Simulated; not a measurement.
# CH4OSeSi: single points with varied inputs, part 2 of 2

Gaussian basis; the settings change from run to run.

**7. LC-wPBE/def2-SVP**

Set apart from the defaults: atoms shaken by 0.15 Å, the search for lower states set to off.

The input, in.yaml:

```yaml
crystal:
  periodic: [false, false, false]
  atoms:
    - {symbol: O, position_ang: [-1.616113, 0.761683, -0.475849]}
    - {symbol: Si, position_ang: [0.040484, 0.613634, -0.281402]}
    - {symbol: C, position_ang: [0.436013, -1.043806, 0.448835]}
    - {symbol: Se, position_ang: [1.491314, -0.873184, -1.438437]}
    - {symbol: H, position_ang: [-1.961273, 1.194922, -1.173609]}
    - {symbol: H, position_ang: [0.528369, 1.540172, 0.129514]}
    - {symbol: H, position_ang: [-0.309070, -1.832678, 0.659815]}
    - {symbol: H, position_ang: [1.158360, -1.138904, 1.631819]}
basis:
  gaussian: {orbitals: def2-SVP}
hamiltonian: {xc: {name: LC-wPBE}}
scf: {lower_state_search: off}
```

Started as:

```bash
> dft run in.yaml --threads 4 --pin off --events-out ev --progress --plain --max-ram 10444MiB
```

The program printed:

```text
Functional definition: LC-wPBE
  name "LC-wPBE"
  cite "Vydrov & Scuseria, J. Chem. Phys. 125, 234109 (2006) doi:10.1063/1.2409292"
  cite "Heyd & Scuseria, J. Chem. Phys. 120, 7274 (2004) doi:10.1063/1.1668634"
  cite "Ernzerhof & Perdew, J. Chem. Phys. 109, 3313 (1998) doi:10.1063/1.476928"
  cite "Perdew, Burke & Ernzerhof, Phys. Rev. Lett. 77, 3865 (1996) doi:10.1103/PhysRevLett.77.3865"
  parent pbe
  parameter omega = 0.4/bohr
  exchange = pbe_x_sr(omega) + exact_x_lr(omega)
  correlation = pbe_c
these checks for a lower state are left out or cut short: stability, starts, cluster_reference, orbital_swaps, neighbouring_geometries, increment
1075 factors; their error is unknown
336 factors; integrals over basis functions are off by at most 2.1e-5 eV
mean field evaluation 1: about -76343.8513 eV, gradient 4.5e1 eV
mean field evaluation 2: about -76343.7763 eV, gradient 4.7e1 eV
mean field evaluation 4: about -76347.5884 eV, gradient 1.3e0 eV
mean field evaluation 8: about -76347.5945 eV, gradient 6.5e-2 eV
mean field evaluation 16: about -76347.4527 eV, gradient 1.3e-4 eV
mean field -76347.45266160 eV, -2805.7171351516 hartree, gradient 6.9e-6 eV, S^2 0.000000; 0 other end points of the search recorded, 0 dependent functions left out
reference -76347.45266160 eV, -2805.7171351518 hartree; 33, 33 occupied and 65, 65 virtual orbitals, 1075 factors
Total energy: -76347.45266160 eV, -2805.7171351518 hartree
Checks for a lower state left out: stability, starts, cluster_reference, orbital_swaps, neighbouring_geometries, increment
```

Run time: 0.65 s. Hardware: 4 threads of Arm Neoverse V1, shared host.

**8. wPBEh/6-31G***

This run has unrestricted orbitals.

The input, in.yaml:

```yaml
crystal:
  periodic: [false, false, false]
  atoms:
    - {symbol: O, position_ang: [-1.593024, 0.739828, -0.456828]}
    - {symbol: Si, position_ang: [-0.000605, 0.592345, -0.124408]}
    - {symbol: C, position_ang: [0.527487, -0.997835, 0.589902]}
    - {symbol: Se, position_ang: [1.322460, -0.767839, -1.275720]}
    - {symbol: H, position_ang: [-1.870421, 1.386269, -1.107507]}
    - {symbol: H, position_ang: [0.580800, 1.865255, 0.349114]}
    - {symbol: H, position_ang: [-0.174647, -1.824803, 0.620237]}
    - {symbol: H, position_ang: [1.300050, -1.050320, 1.349409]}
basis:
  gaussian: {orbitals: "6-31G*"}
magnetization: {spin_polarized: true, initial_magnetization: 0}
hamiltonian: {xc: {name: wPBEh}}
output: {forces: true}
```

Launched as before.

The program printed:

```text
Functional definition: wPBEh
  name "wPBEh"
  cite "Heyd, Scuseria & Ernzerhof, J. Chem. Phys. 118, 8207 (2003) doi:10.1063/1.1564060"
  cite "Krukau, Vydrov, Izmaylov & Scuseria, J. Chem. Phys. 125, 224106 (2006) doi:10.1063/1.2404663"
  cite "Heyd & Scuseria, J. Chem. Phys. 120, 7274 (2004) doi:10.1063/1.1668634"
  cite "Ernzerhof & Perdew, J. Chem. Phys. 109, 3313 (1998) doi:10.1063/1.476928"
  cite "Perdew, Burke & Ernzerhof, Phys. Rev. Lett. 77, 3865 (1996) doi:10.1103/PhysRevLett.77.3865"
  parent pbe
  parameter a = 0.25
  parameter omega = 0.11/bohr
  exchange = wpbe_x - a*pbe_x_sr(omega) + a*exact_x_sr(omega)
  correlation = pbe_c
891 factors; integrals over basis functions are off by at most 9.7e-4 eV
100 factors; integrals over basis functions are off by at most 3.1e-7 eV
mean field evaluation 1: about -76348.0711 eV, gradient 4.1e1 eV
mean field evaluation 2: about -76334.9155 eV, gradient 6.7e1 eV
mean field evaluation 4: about -76354.6096 eV, gradient 3.6e0 eV
mean field evaluation 8: about -76354.8025 eV, gradient 4.8e-1 eV
mean field evaluation 16: about -76354.8037 eV, gradient 2.5e-5 eV
mean field -76354.80366404 eV, -2805.9872795087 hartree, gradient 2.5e-5 eV, S^2 0.000000; 0 other end points of the search recorded, 0 dependent functions left out
the calculation of the forces begins
reference -76354.80369639 eV, -2805.9872806974 hartree; 33, 33 occupied and 59, 59 virtual orbitals, 891 factors
Total energy: -76354.80369639 eV, -2805.9872806974 hartree
Atom 0 at    -1.593024     0.739828    -0.456828 Å, force    -0.502529    -0.156154     0.134010 eV/Å
Atom 1 at    -0.000605     0.592345    -0.124408 Å, force     0.326713     0.216252     0.046062 eV/Å
Atom 2 at     0.527487    -0.997835     0.589902 Å, force     0.026622    -0.167084     0.117838 eV/Å
Atom 3 at     1.322460    -0.767839    -1.275720 Å, force     0.177954    -0.085738    -0.238139 eV/Å
Atom 4 at    -1.870421     1.386269    -1.107507 Å, force    -0.058406     0.200278    -0.220706 eV/Å
Atom 5 at     0.580800     1.865255     0.349114 Å, force     0.040835     0.080802     0.035182 eV/Å
Atom 6 at    -0.174647    -1.824803     0.620237 Å, force    -0.062834    -0.074314     0.029282 eV/Å
Atom 7 at     1.300050    -1.050320     1.349409 Å, force     0.051644    -0.014042     0.096470 eV/Å
Dipole moment:    -0.233643     0.367814     0.121296 e Å
```

Wall time 2.5 s (4 threads of Arm Neoverse V1, shared host); peak memory 0.29 GiB.

Largest force 0.543 eV/Å, dipole 2.17 D, ⟨S²⟩ 0.000.

**9. B3LYP/def2-mTZVP**

Options: charge +1, multiplicity 2, atoms shaken by 0.15 Å.

The input, in.yaml:

```yaml
crystal:
  periodic: [false, false, false]
  atoms:
    - {symbol: O, position_ang: [-1.419742, 0.569084, -0.558910]}
    - {symbol: Si, position_ang: [-0.046951, 0.900556, -0.039728]}
    - {symbol: C, position_ang: [0.433971, -0.806073, 0.475351]}
    - {symbol: Se, position_ang: [1.114516, -0.619073, -1.327573]}
    - {symbol: H, position_ang: [-1.686276, 1.474291, -1.141280]}
    - {symbol: H, position_ang: [0.519482, 2.035062, 0.156197]}
    - {symbol: H, position_ang: [-0.168094, -1.788272, 0.569435]}
    - {symbol: H, position_ang: [1.193860, -1.177835, 1.333352]}
basis:
  gaussian: {orbitals: def2-mTZVP}
total_charge: 1
magnetization: {spin_polarized: true, initial_magnetization: 1}
hamiltonian: {xc: {name: B3LYP}}
```

Same command.

The program printed:

```text
Functional definition: B3LYP
  name "B3LYP"
  cite "Stephens, Devlin, Chabalowski & Frisch, J. Phys. Chem. 98, 11623 (1994) doi:10.1021/j100096a001"
  cite "Becke, Phys. Rev. A 38, 3098 (1988) doi:10.1103/PhysRevA.38.3098"
  cite "Lee, Yang & Parr, Phys. Rev. B 37, 785 (1988) doi:10.1103/PhysRevB.37.785"
  cite "Vosko, Wilk & Nusair, Can. J. Phys. 58, 1200 (1980) doi:10.1139/p80-159"
  parameter a0 = 0.2
  parameter ax = 0.72
  parameter ac = 0.81
  exchange = (1 - a0 - ax)*slater_x + ax*b88_x + a0*exact_x
  correlation = (1 - ac)*vwn_rpa_c + ac*lyp_c
1038 factors; integrals over basis functions are off by at most 1.1e-3 eV
mean field evaluation 1: about -76347.2274 eV, gradient 7.6e1 eV
mean field evaluation 2: about -76251.2519 eV, gradient 1.5e2 eV
mean field evaluation 4: about -76367.7401 eV, gradient 2.0e1 eV
mean field evaluation 8: about -76369.5258 eV, gradient 2.8e-1 eV
mean field evaluation 16: about -76369.5322 eV, gradient 3.2e-3 eV
mean field -76369.53220849 eV, -2806.5285435338 hartree, gradient 3.8e-5 eV, S^2 0.753129; 2 other end points of the search recorded, 0 dependent functions left out
reference -76369.53245088 eV, -2806.5285524415 hartree; 33, 32 occupied and 80, 81 virtual orbitals, 1038 factors
Total energy: -76369.53245088 eV, -2806.5285524415 hartree
```

Run time: 2.8 s. Hardware: 4 threads of Arm Neoverse V1, shared host; peak memory 0.34 GiB.

⟨S²⟩ 0.753.

**10. rPW86-PBE/aug-cc-pVDZ**

Set apart from the defaults: coordinates scaled by 0.96, density fitting with cc-pVTZ-jkfit, a point charge of 1.00 e beside it, rVV10 dispersion, high accuracy.

The input, in.yaml:

```yaml
crystal:
  periodic: [false, false, false]
  atoms:
    - {symbol: O, position_ang: [-1.529303, 0.710235, -0.438555]}
    - {symbol: Si, position_ang: [-0.000581, 0.568652, -0.119432]}
    - {symbol: C, position_ang: [0.506387, -0.957922, 0.566306]}
    - {symbol: Se, position_ang: [1.269562, -0.737125, -1.224691]}
    - {symbol: H, position_ang: [-1.795604, 1.330818, -1.063206]}
    - {symbol: H, position_ang: [0.557568, 1.790645, 0.335149]}
    - {symbol: H, position_ang: [-0.167661, -1.751811, 0.595428]}
    - {symbol: H, position_ang: [1.248048, -1.008307, 1.295433]}
basis:
  gaussian: {orbitals: aug-cc-pVDZ, fitting: {mean_field: cc-pVTZ-jkfit}, point_charges: [{charge: 1.00, position_ang: [5.048, -0.069, 0.489]}]}
hamiltonian: {xc: {name: rPW86-PBE}, dispersion: rvv10}
accuracy: high
```

Same command.

The program printed:

```text
Functional definition: rPW86-PBE+rVV10
  name "rPW86-PBE+rVV10"
  cite "Murray, Lee & Langreth, J. Chem. Theory Comput. 5, 2754 (2009) doi:10.1021/ct900365q"
  cite "Perdew, Burke & Ernzerhof, Phys. Rev. Lett. 77, 3865 (1996) doi:10.1103/PhysRevLett.77.3865"
  cite "Vydrov & Van Voorhis, J. Chem. Phys. 133, 244103 (2010) doi:10.1063/1.3521275"
  cite "Sabatini, Gorni & de Gironcoli, Phys. Rev. B 87, 041108(R) (2013) doi:10.1103/PhysRevB.87.041108"
  parent "pbe"
  exchange = rpw86_x
  correlation = pbe_c + rvv10(6.3, 0.0093)
606 factors; integrals over basis functions are off by at most 1.9e-1 eV
mean field evaluation 1: about -76387.4959 eV, gradient 9.5e1 eV
mean field evaluation 2: about -76270.0848 eV, gradient 2.1e2 eV
mean field evaluation 4: about -76404.9892 eV, gradient 2.7e1 eV
mean field evaluation 8: about -76406.7470 eV, gradient 2.1e-1 eV
mean field evaluation 16: about -76406.7533 eV, gradient 2.7e-5 eV
mean field -76406.75330811 eV, -2807.8963937155 hartree, gradient 3.0e-8 eV, S^2 0.000000; 0 other end points of the search recorded, 0 dependent functions left out
reference -76406.75332929 eV, -2807.8963944940 hartree; 33, 33 occupied and 112, 112 virtual orbitals, 606 factors
Total energy: -76406.75332929 eV, -2807.8963944940 hartree
```

It took 26 s on 4 threads of Arm Neoverse V1, shared host; peak memory 0.4 GiB.

**11. The runs in one table**

| level | charge | multiplicity | geometry | functions | energy (eV) | time |
| --- | --- | --- | --- | --- | --- | --- |
| SPW92/x2c-TZVPPall | 1 | 2 | shaken | 208 | -77004.873 | 2.6 s |
| HSE06/def2-SVP | 0 | 1 | shaken | 98 | -76349.759 | 1.1 s |
| r2SCAN50/cc-pVDZ | 1 | 2 | shaken | 93 | -76362.128 | 7 s |
| r2SCAN50/def2-TZVP | 1 | 2 | shaken | 171 | -76361.446 | 30 s |
| r2SCAN50/def2-mTZVP | 0 | 1 | relaxed, point charge | 113 | -76374.890 | 2.9 s |
| LC-wPBE/def2-SVP | 0 | 1 | shaken | 98 | -76347.453 | 0.65 s |
| wPBEh/6-31G* | 0 | 1 | relaxed | 92 | -76354.804 | 2.5 s |
| B3LYP/def2-mTZVP | 1 | 2 | shaken | 113 | -76369.532 | 2.8 s |
| rPW86-PBE/aug-cc-pVDZ | 0 | 1 | scaled, point charge | 145 | -76406.753 | 26 s |

**12. Outcome**

The summary covers parts 1 to 2.

| quantity | value |
| --- | --- |
| runs | 9 |
| quickest | LC-wPBE/def2-SVP, 0.65 s |
| slowest | r2SCAN50/def2-TZVP, 30 s |

**Reading.** The runs differ in state or geometry as well as level, so their energies can't be set against each other. r2SCAN50/def2-TZVP took 46 times as long as LC-wPBE/def2-SVP. The jobs differ in tasks and options as well as level. At the PBE0-D4/def2-TZVP geometry and in the same state, runs without warnings or point charges leave forces up to 0.54 eV/Å (wPBEh/6-31G*), against 3.9 eV/Å where the atoms were moved.
